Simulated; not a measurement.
# C₇H₉N: one molecule under many settings, part 2 of 2

Gaussian basis; the settings change from run to run. The steps go on from the part before.

## 9. PBE0/aug-pcseg-2

Options: atoms shaken by 0.08 Å, D4 dispersion.

File in.yaml:

```yaml
crystal:
  periodic: [false, false, false]
  atoms:
    - {symbol: N, position_ang: [2.448658, -2.241919, 2.014090]}
    - {symbol: C, position_ang: [1.581783, -1.594636, 1.346457]}
    - {symbol: C, position_ang: [0.854105, -0.757011, 0.467355]}
    - {symbol: C, position_ang: [1.346560, 0.215156, -0.306205]}
    - {symbol: C, position_ang: [0.397251, 1.220177, -1.228490]}
    - {symbol: C, position_ang: [-1.000925, 1.171174, -0.612580]}
    - {symbol: C, position_ang: [-1.426417, -0.114734, -0.127092]}
    - {symbol: C, position_ang: [-0.534174, -0.795696, 0.966030]}
    - {symbol: H, position_ang: [2.322026, 0.176164, -0.541667]}
    - {symbol: H, position_ang: [0.559554, 0.726926, -2.060178]}
    - {symbol: H, position_ang: [1.036904, 2.179238, -1.123376]}
    - {symbol: H, position_ang: [-1.578752, 1.784200, -1.234746]}
    - {symbol: H, position_ang: [-0.887410, 1.798670, 0.521749]}
    - {symbol: H, position_ang: [-2.393066, -0.041960, 0.107792]}
    - {symbol: H, position_ang: [-1.384610, -0.956436, -1.084730]}
    - {symbol: H, position_ang: [-0.960408, -1.925169, 0.926772]}
    - {symbol: H, position_ang: [-0.818479, -0.448919, 1.942042]}
basis:
  gaussian: {orbitals: aug-pcseg-2}
hamiltonian: {xc: {name: PBE0}, dispersion: d4}
output: {forces: true}
```

Started as:

```
$ dft run in.yaml --threads 2 --pin off --events-out ev --progress --plain --max-ram 20480MiB --backend cuda --devices 0, --max-vram 18GiB
```

Standard output:

```text
Functional definition: PBE0
  name "PBE0"
  cite "Adamo & Barone, J. Chem. Phys. 110, 6158 (1999) doi:10.1063/1.478522"
  cite "Perdew, Burke & Ernzerhof, Phys. Rev. Lett. 77, 3865 (1996) doi:10.1103/PhysRevLett.77.3865"
  parent pbe
  parameter a = 0.25
  parameter kappa = 0.804
  parameter beta = 0.06672455060314922
  exchange = (1 - a)*pbe_x(kappa = kappa, mu = beta*pi^2/3) + a*exact_x
  correlation = pbe_c(beta = beta)
2149 factors; their error is unknown
mean field evaluation 1: about -8869.4475 eV, gradient 7.7e1 eV
mean field evaluation 2: about -8860.0149 eV, gradient 9.8e1 eV
mean field evaluation 4: about -8883.7112 eV, gradient 4.7e0 eV
mean field evaluation 8: about -8883.7671 eV, gradient 3.3e-1 eV
mean field evaluation 16: about -8883.7316 eV, gradient 1.1e-3 eV
mean field -8883.73160241 eV, -326.4711147789 hartree, gradient 2.2e-5 eV, S^2 0.000000; 0 other end points of the search recorded, 0 dependent functions left out
the calculation of the forces begins
reference -8883.73166649 eV, -326.4711171340 hartree; 29, 29 occupied and 546, 546 virtual orbitals, 2149 factors
Total energy: -8884.09590977 eV, -326.4845028274 hartree
Atom 0 at     2.448658    -2.241919     2.014090 Å, force    -7.018562     4.740626    -4.839551 eV/Å
Atom 1 at     1.581783    -1.594636     1.346457 Å, force     8.816882    -4.873886     4.151054 eV/Å
Atom 2 at     0.854105    -0.757011     0.467355 Å, force    -0.465203     0.719719     2.626477 eV/Å
Atom 3 at     1.346560     0.215156    -0.306205 Å, force    -4.353832     0.421362    -1.101367 eV/Å
Atom 4 at     0.397251     1.220177    -1.228490 Å, force     2.828304     0.693175     7.816258 eV/Å
Atom 5 at    -1.000925     1.171174    -0.612580 Å, force     3.618201     3.685084     3.500245 eV/Å
Atom 6 at    -1.426417    -0.114734    -0.127092 Å, force     2.893423    -4.635981    -3.409203 eV/Å
Atom 7 at    -0.534174    -0.795696     0.966030 Å, force    -3.935467    -2.138467    -3.126708 eV/Å
Atom 8 at     2.322026     0.176164    -0.541667 Å, force     3.503865     0.170511    -0.743987 eV/Å
Atom 9 at     0.559554     0.726926    -2.060178 Å, force     0.161461    -1.793928    -4.991634 eV/Å
Atom 10 at     1.036904     2.179238    -1.123376 Å, force    -1.686801    -1.170761    -0.647860 eV/Å
Atom 11 at    -1.578752     1.784200    -1.234746 Å, force    -1.794291     0.394463    -0.639645 eV/Å
Atom 12 at    -0.887410     1.798670     0.521749 Å, force    -0.319011    -1.073872    -3.250815 eV/Å
Atom 13 at    -2.393066    -0.041960     0.107792 Å, force    -3.908499    -0.139130     1.319294 eV/Å
Atom 14 at    -1.384610    -0.956436    -1.084730 Å, force    -0.269066     2.218996     2.320240 eV/Å
Atom 15 at    -0.960408    -1.925169     0.926772 Å, force     1.242379     2.331265     0.363896 eV/Å
Atom 16 at    -0.818479    -0.448919     1.942042 Å, force     0.686217     0.450826     0.653306 eV/Å
Dipole moment:    -0.603662     0.647856    -0.586156 e Å
```

It took 4 s on 1 × H100 (card shared with other runs) with 2 threads of AMD EPYC 7R13, shared host; peak host memory 1.2 GiB.

Largest force 10.896 eV/Å, dipole 5.10 D.

## 10. revPBE/STO-3G

This run has atoms shaken by 0.08 Å, D4 dispersion, relativity set to scalar.

File in.yaml:

```yaml
crystal:
  periodic: [false, false, false]
  atoms:
    - {symbol: N, position_ang: [2.408390, -2.336603, 2.099825]}
    - {symbol: C, position_ang: [1.848431, -1.686802, 1.384536]}
    - {symbol: C, position_ang: [0.866229, -0.665859, 0.412933]}
    - {symbol: C, position_ang: [1.445781, 0.209306, -0.212458]}
    - {symbol: C, position_ang: [0.615624, 0.989857, -1.116131]}
    - {symbol: C, position_ang: [-0.681080, 1.125027, -0.632614]}
    - {symbol: C, position_ang: [-1.504989, -0.303276, -0.168515]}
    - {symbol: C, position_ang: [-0.554403, -0.903061, 1.021141]}
    - {symbol: H, position_ang: [2.425712, 0.205655, -0.487108]}
    - {symbol: H, position_ang: [0.679028, 0.834464, -2.159259]}
    - {symbol: H, position_ang: [0.821785, 2.053982, -1.012415]}
    - {symbol: H, position_ang: [-1.467528, 1.689656, -1.346409]}
    - {symbol: H, position_ang: [-0.987009, 1.834277, 0.338511]}
    - {symbol: H, position_ang: [-2.388307, -0.104029, 0.057842]}
    - {symbol: H, position_ang: [-1.319877, -0.832406, -1.198271]}
    - {symbol: H, position_ang: [-0.857693, -1.892736, 0.896473]}
    - {symbol: H, position_ang: [-0.777517, -0.566460, 1.955107]}
basis:
  gaussian: {orbitals: STO-3G}
hamiltonian: {xc: {name: revPBE}, dispersion: d4, pseudopotentials: {relativity: scalar}}
output: {forces: true}
```

Started as:

```
$ dft run in.yaml --threads 2 --pin off --events-out ev --progress --plain --max-ram 20480MiB --backend cpu
```

Standard output:

```text
Functional definition: revPBE
  name "revPBE"
  cite "Zhang & Yang, Phys. Rev. Lett. 80, 890 (1998) doi:10.1103/PhysRevLett.80.890"
  cite "Perdew, Burke & Ernzerhof, Phys. Rev. Lett. 77, 3865 (1996) doi:10.1103/PhysRevLett.77.3865"
  parameter kappa = 1.245
  parameter beta = 0.06672455060314922
  exchange = pbe_x(kappa = kappa, mu = beta*pi^2/3)
  correlation = pbe_c(beta = beta)
695 factors; integrals over basis functions are off by at most 4.1e-5 eV
mean field evaluation 1: about -8778.8614 eV, gradient 2.7e1 eV
mean field evaluation 2: about -8760.4277 eV, gradient 9.0e1 eV
mean field evaluation 4: about -8780.7441 eV, gradient 2.9e0 eV
mean field evaluation 8: about -8780.5067 eV, gradient 1.3e-1 eV
mean field evaluation 16: about -8780.5067 eV, gradient 2.1e-5 eV
mean field -8780.50670081 eV, -322.6776696134 hartree, gradient 2.1e-5 eV, S^2 0.000000; 0 other end points of the search recorded, 0 dependent functions left out
the calculation of the forces begins
reference -8780.50673422 eV, -322.6776708414 hartree; 29, 29 occupied and 20, 20 virtual orbitals, 695 factors
Total energy: -8781.90349591 eV, -322.7290008869 hartree
Relativity: scalar
Atom 0 at     2.408390    -2.336603     2.099825 Å, force     7.398818    -8.571940     9.325833 eV/Å
Atom 1 at     1.848431    -1.686802     1.384536 Å, force    -9.184096    10.690997   -11.587990 eV/Å
Atom 2 at     0.866229    -0.665859     0.412933 Å, force    -2.181474   -11.668452    12.541767 eV/Å
Atom 3 at     1.445781     0.209306    -0.212458 Å, force     2.195829     5.553646    -6.142983 eV/Å
Atom 4 at     0.615624     0.989857    -1.116131 Å, force     2.676116     4.223459    -0.242080 eV/Å
Atom 5 at    -0.681080     1.125027    -0.632614 Å, force   -14.310945     1.531952     4.498955 eV/Å
Atom 6 at    -1.504989    -0.303276    -0.168515 Å, force    14.259458     0.271804    -4.977629 eV/Å
Atom 7 at    -0.554403    -0.903061     1.021141 Å, force    -0.437936     1.258235    -8.507361 eV/Å
Atom 8 at     2.425712     0.205655    -0.487108 Å, force     4.415994    -0.123158    -0.372876 eV/Å
Atom 9 at     0.679028     0.834464    -2.159259 Å, force     0.394667    -1.253630    -2.171919 eV/Å
Atom 10 at     0.821785     2.053982    -1.012415 Å, force     1.992296     1.127976    -0.429630 eV/Å
Atom 11 at    -1.467528     1.689656    -1.346409 Å, force     2.152658    -1.594460     0.634411 eV/Å
Atom 12 at    -0.987009     1.834277     0.338511 Å, force     2.452368    -1.734615    -2.179221 eV/Å
Atom 13 at    -2.388307    -0.104029     0.057842 Å, force   -10.414589     2.040612     2.554819 eV/Å
Atom 14 at    -1.319877    -0.832406    -1.198271 Å, force    -1.090970    -0.275527     2.431863 eV/Å
Atom 15 at    -0.857693    -1.892736     0.896473 Å, force     0.107792    -3.409869     0.611920 eV/Å
Atom 16 at    -0.777517    -0.566460     1.955107 Å, force    -0.425987     1.932972     4.012120 eV/Å
Dipole moment:    -0.436334     0.523860    -0.505489 e Å
```

Run time: 1.6 s. Hardware: 2 threads of AMD EPYC 7R13, shared host.

Largest force 18.246 eV/Å, dipole 4.08 D.

## 11. The runs in one table

```tsv
level	charge	multiplicity	geometry	functions	energy (eV)	time
revPBE0/def2-mTZVPP	-1	2	relaxed	202	-8893.213	9 s
CCSD(T)/def2-TZVP	0	1	relaxed	302	-8878.691	32 s
B97/aug-cc-pVTZ	0	3	relaxed	575	-8891.482	4.8 s
B97/aug-cc-pVDZ	0	1	relaxed, point charge	265	-8893.304	65 s
B3LYP5/aug-cc-pVTZ	0	1	relaxed	575	-8892.710	3.5 s
B97/cc-pVTZ-DK	0	1	relaxed	366	-8898.807	3.5 s
revPBE0/6-31G*	0	1	relaxed	138	-8892.452	2.6 s
PBE0/aug-pcseg-2	0	1	shaken	575	-8884.096	4 s
revPBE/STO-3G	0	1	shaken	49	-8781.903	1.6 s
```

## 12. Summary of results

What follows sums up all 2 parts.

| quantity | value |
| --- | --- |
| runs | 9 |
| quickest | revPBE/STO-3G, 1.6 s |
| slowest | B97/aug-cc-pVDZ, 65 s |
| spread of total energies, same state and geometry | 20.1 eV |
| dipole, same state and geometry | 4.87 to 5.00 D |

**Reading.** B97/aug-cc-pVDZ took 41 times as long as revPBE/STO-3G. The jobs differ in tasks and options as well as level. The totals spread over 20 eV; they can't be compared across methods or bases. At the PBE0-D4/def2-TZVP geometry and in the same state, runs without warnings or point charges leave forces up to 0.50 eV/Å (B97/cc-pVTZ-DK), against 18.2 eV/Å where the atoms were moved.
